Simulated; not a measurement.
# Rb2GeF6: a trial structure relaxed, part 4 of 4

Aim: relax Rb2GeF6 from this start, structure reported for this formula (P-3m1, No. 164), and see where it ends.

DFT PBE, scalar-relativistic, plane waves, PAW. Earlier steps stand in the parts before.

## 5. Variant: lower_state_search standard

Contents of input.yaml:

```yaml
crystal:
  lattice:
    - [5.9709927279, 0.0, 0.0]
    - [-2.9854963639, 5.1710313881, 0.0]
    - [0.0, 0.0, 4.9853849578]
  atoms:
    - { symbol: Rb, position: [0.3333333333, 0.6666666667, 0.7049509754] }
    - { symbol: Rb, position: [0.6666666667, 0.3333333333, 0.2950490246] }
    - { symbol: Ge, position: [0.0, 0.0, 0.0] }
    - { symbol: F, position: [0.1468326449, 0.8531673551, 0.2076790433] }
    - { symbol: F, position: [0.1468326449, 0.2936652898, 0.2076790433] }
    - { symbol: F, position: [0.7063347102, 0.8531673551, 0.2076790433] }
    - { symbol: F, position: [0.8531673551, 0.1468326449, 0.7923209567] }
    - { symbol: F, position: [0.2936652898, 0.1468326449, 0.7923209567] }
    - { symbol: F, position: [0.8531673551, 0.7063347102, 0.7923209567] }
basis:
  ecutwfc: 420
kpoints:
  mp_grid: { grid: [6, 6, 6] }
hamiltonian:
  xc: pbe
scf:
  occupations: { method: gaussian, width: 0.02 }
  lower_state_search: standard
output:
  forces: true
  eigenvalues: true
  stress: true
```

The run is started by

```console
> dft run input.yaml --threads 1 --pin off --max-ram 2560MiB --backend cpu --events-out ev --progress --plain --runs-dir out
```

Output:

```text
Warning: RAYON_NUM_THREADS=1 ignored (pool sized by the plan → 1); use --threads N
Engine: dft, x86_64-unknown-linux-gnu
Pseudopotentials: kind: paw
Pseudopotential: Rb, paw, valence charge 9, recommended cutoff 420 eV (normal), Rb.paw
Pseudopotential: Ge, paw, valence charge 14, recommended cutoff 420 eV (normal), Ge.paw
Pseudopotential: F, paw, valence charge 7, recommended cutoff 420 eV (normal), F.paw
Functional definition: PBE
  parameter kappa = 0.804
  parameter beta = 0.06672455060314922
  exchange = pbe_x(kappa = kappa, mu = beta*pi^2/3)
  correlation = pbe_c(beta = beta)
Crystal: 9 atoms, lattice volume = 153.930 Å³
Basis set: ecut = 420 eV, 2981 PW (Γ), exchange–correlation on 80×80×72 points (8 copies of the dense FFT grid, shifted against one another)
Bands: 46, of which v1, the nominal top of the filled ones, is band 37 counted from 1 (36 counted from 0)
Symmetry: 12 space group operations
Space group: P-3m1 (ITA 164), of the structure as read, at distance tolerance 5.4e-5 Å
k-points: 34 of 216
Non-local potential: Rb, projectors of the file, l = 0: 3, l = 1: 2, l = 2: 2
Non-local potential: Ge, projectors of the file, l = 0: 2, l = 1: 2, l = 2: 3, l = 3: 1
Non-local potential: F, projectors of the file, l = 0: 2, l = 1: 2, l = 2: 1
PAW form: soft (Blöchl's): semilocal exchange-correlation on the pseudo side does not see the compensation charge
PAW one-centre angular grid: Rb, 110 points (default); XC on 64 Gauss nodes
PAW one-centre angular grid: Ge, 590 points (default); XC on 64 Gauss nodes
PAW one-centre angular grid: F, 110 points (default); XC on 64 Gauss nodes
Initial density: superposition of atomic densities (neutral atoms: chi_scale 0, normalization atom), corrected by the library's trained network
Initial wavefunctions: pseudopotential atomic-orbital guess
Functional: x = pbe(κ = 0.804, μ = 0.2195149727645171), c = pbe(β = 0.06672455060314922)
SCF iter   1: F=—  HF=-15687.903688 eV  |F-HF|=—  |Δ(HF+E_count)|=         —  Δρ=7.52e-4  dr2=4.43e-4  ethr=1.77e-3  ⟨swp⟩=7.6  Hψ=6778  notcnv=0  defer=4
preconditioner: auto → Resta (q_TF=auto, 2.415 Å⁻¹)  ε∞=2.7  [insulator: Δε(μ)=5.830 eV  Ē_g=19.612 eV  σ=0.020 eV  W_gap=1.00  n_scr=26 (ndim 8)  ℏωp=25.7 eV  f_vac=0.150  D(μ)=0.00/eV (n_scr^D=0)  ε∞_Penn≈2.7]
SCF iter   2: F=—  HF=-15687.906639 eV  |F-HF|=—  |Δ(HF+E_count)|=   2.95e-3  Δρ=4.41e-4  dr2=1.44e-4  ethr=5.99e-7  ⟨swp⟩=3.3  Hψ=4192  notcnv=0  defer=60
SCF iter   3: F=—  HF=-15687.906742 eV  |F-HF|=—  |Δ(HF+E_count)|=   1.03e-4  Δρ=2.04e-4  dr2=3.08e-5  ethr=1.94e-7  ⟨swp⟩=2.0  Hψ=2086  notcnv=0  defer=26
automatic band count: iteration 3 solves 45 bands in place of 46: the levels show a gap, and the empty bands left out lie too high to hold charge; the band table lists the bands solved (type scf.n_extra_bands for more)
SCF iter   4: F=—  HF=-15687.906871 eV  |F-HF|=—  |Δ(HF+E_count)|=   1.29e-4  Δρ=5.17e-5  dr2=3.59e-6  ethr=4.16e-8  ⟨swp⟩=2.0  Hψ=2508  notcnv=0  defer=26
SCF iter   5: F=—  HF=-15687.906873 eV  |F-HF|=—  |Δ(HF+E_count)|=   2.30e-6  Δρ=2.64e-5  dr2=8.73e-7  ethr=4.85e-9  ⟨swp⟩=2.0  Hψ=2512  notcnv=0  defer=26
SCF iter   6: F=—  HF=-15687.906873 eV  |F-HF|=—  |Δ(HF+E_count)|=   3.63e-7  Δρ=1.10e-5  dr2=1.11e-7  ethr=1.18e-9  ⟨swp⟩=2.0  Hψ=2538  notcnv=0  defer=26
SCF iter   7: F=-15687.906874 eV  HF=-15687.906874 eV  |F-HF|=1.59e-9  |Δ(HF+E_count)|=   1.36e-7  Δρ=1.38e-6  dr2=2.13e-9  ethr=1.35e-10  ⟨swp⟩=8.9  Hψ=6077  notcnv=0
SCF 1 converged in 7 iterations: F = -15687.906874 eV  dr2 = 2.13e-9
SCF converged after 7 iterations
Free energy (F): -15687.906874 eV
Harris-Foulkes:  -15687.906874 eV  (|F-HF|=1.59e-9)
Internal energy: -15687.906874 eV  (E = F + TS)
E sigma→0 (E₀):  -15687.906874 eV
Fermi energy:    4.007054 eV
--- Per-component energies (eV) ---
  E_band       = -600.498005
  E_kinetic    = 1737.163158
  E_local      = -8591.823143  (includes V_loc(G=0)·N_el)
  E_nonlocal   = 1212.718637
  E_hartree    = 3395.373724
  E_xc         = -815.618653
  E_vxc        = -952.605992  (∫ρ·V_xc dr)
  E_paw        = -8467.128125  (= ΣΔE_a)
  E_vpaw       = -796.711394  (= ΣTr[D̂ρ^β])
  E_aug_tail   = 0.012359  (compensation charges beyond the density's cutoff)
  E_ewald      = -4158.604830
  E_smearing   = -0.000000  (= −TS)
  E_closure    = -0.000000  (closes the sum)
  Σ components = -15687.906874   (vs F -15687.906874, Δ=0.00e0)
--- Forces (eV/Å), atoms counted from 1 ---
  atom   1  Rb     0.00000000     0.00000000     0.00062554
  atom   2  Rb    -0.00000000    -0.00000000    -0.00062554
  atom   3  Ge     0.00000000    -0.00000000     0.00000000
  atom   4  F      0.00038546    -0.00022254    -0.00163107
  atom   5  F      0.00000000     0.00044509    -0.00163107
  atom   6  F     -0.00038546    -0.00022254    -0.00163107
  atom   7  F     -0.00038546     0.00022254     0.00163107
  atom   8  F      0.00038546     0.00022254     0.00163107
  atom   9  F     -0.00000000    -0.00044509     0.00163107
  max |Σ_I F_I| component: 1.28e-18 eV/Å
--- Stress (GPa, compression-positive) ---
        0.009461       0.000000       0.000000
        0.000000       0.009461      -0.000000
        0.000000      -0.000000       0.028240
  P = ⅓ Tr σ = 0.0157 GPa (0.157 kbar)
--- Band table (eV; the first three rows and the last of 34) ---
  k-point 0: bands = ["-21.4756", "-21.4756", "-21.3500", "-21.2586", "-20.8439", "-20.8423", "-20.8423", "-19.7350", "-18.9253", "-18.9253", "-18.8324", "-17.8712", "-17.8712", "-5.6237", "-5.6092", "-5.6092", "-5.3377", "-5.3377", "-5.2974", "-4.9430", "-2.1629", "-2.1163", "-2.1163", "-0.7057", "-0.4032", "-0.4032", "0.0539", "0.0539", "0.3678", "0.3678", "0.3703", "0.5450", "0.5450", "0.7360", "1.0479", "1.0881", "1.0881", "6.9207", "10.6469", "10.7661", "11.8190", "11.8190", "11.8406", "11.8406", "12.5542"]
  k-point 1: bands = ["-21.4762", "-21.4762", "-21.3417", "-21.2619", "-20.8439", "-20.8423", "-20.8423", "-19.7336", "-18.9199", "-18.9199", "-18.8419", "-17.8762", "-17.8762", "-5.6047", "-5.6047", "-5.5928", "-5.3857", "-5.3585", "-5.3585", "-4.8912", "-2.1497", "-2.0906", "-2.0906", "-0.6265", "-0.4393", "-0.4393", "0.0321", "0.0321", "0.3852", "0.4403", "0.4403", "0.5346", "0.5346", "0.5959", "1.0310", "1.0933", "1.0933", "7.1510", "10.3102", "11.2874", "11.2874", "11.3093", "11.9872", "11.9872", "12.9856"]
  k-point 2: bands = ["-21.4775", "-21.4775", "-21.3216", "-21.2721", "-20.8439", "-20.8423", "-20.8423", "-19.7306", "-18.9088", "-18.9088", "-18.8609", "-17.8862", "-17.8862", "-5.5888", "-5.5888", "-5.5508", "-5.4934", "-5.4068", "-5.4068", "-4.8373", "-2.1128", "-2.0390", "-2.0390", "-0.5008", "-0.5008", "-0.4422", "0.0017", "0.0017", "0.2911", "0.4173", "0.5141", "0.5141", "0.5721", "0.5721", "0.9952", "1.0919", "1.0919", "7.6341", "10.1709", "10.9983", "10.9983", "11.6626", "11.6626", "11.8768", "13.1386"]
  k-point 33: bands = ["-21.4813", "-21.4813", "-21.2809", "-21.2809", "-20.8444", "-20.8419", "-20.8419", "-19.7272", "-18.9205", "-18.9205", "-18.8620", "-17.9045", "-17.9045", "-5.5405", "-5.5405", "-5.4871", "-5.3042", "-5.3042", "-5.2906", "-4.9092", "-2.1636", "-2.1636", "-1.9657", "-0.6715", "-0.6715", "-0.1883", "-0.0656", "-0.0656", "0.2264", "0.2601", "0.2601", "0.2722", "0.6211", "0.6211", "0.8586", "1.0067", "1.0067", "8.3181", "11.3340", "11.3340", "11.6120", "11.9353", "11.9353", "12.2780", "12.5397"]
```

It took 6 s on 1 thread of Intel Xeon 6975P-C (Granite Rapids), shared host; peak memory 0.54 GiB.

```tsv
run	ending	energy change	pressure (GPa)	gap (eV)	force (eV/Å)	cycles	time
step 4	converged	0	0.0	5.83	0.00	-	41 s
variant	converged	0.0 meV/atom	0.0	5.83	0.00	7	6 s
```

The changed input (search for lower states) leaves the energy the same to the digits printed.

## 6. Results

This closing draws on all 4 parts. Changes of volume or cell count from the first structure of part 1.

Formation energies count from the elements, computed with the same settings in runs not shown here.

| quantity | value |
| --- | --- |
| cell | a = 5.971 Å, b = 5.971 Å, c = 4.985 Å, α = 90.00°, β = 90.00°, γ = 120.00° |
| space group | P-3m1 (No. 164) |
| volume | 17.10 Å³/atom |
| gap on the mesh | 5.83 eV |
| formation energy from the elements | -2.741 eV/atom |

What this shows: The space group stayed P-3m1, and from the first guess the volume went from 15.61 to 17.10 Å³/atom. With -2.74 eV/atom it lies under the elements, which doesn't yet make it stable against other compounds of them.

The gaps are Kohn-Sham values of a semilocal functional, not quasiparticle or optical gaps. Such gaps usually fall short of the measured ones.
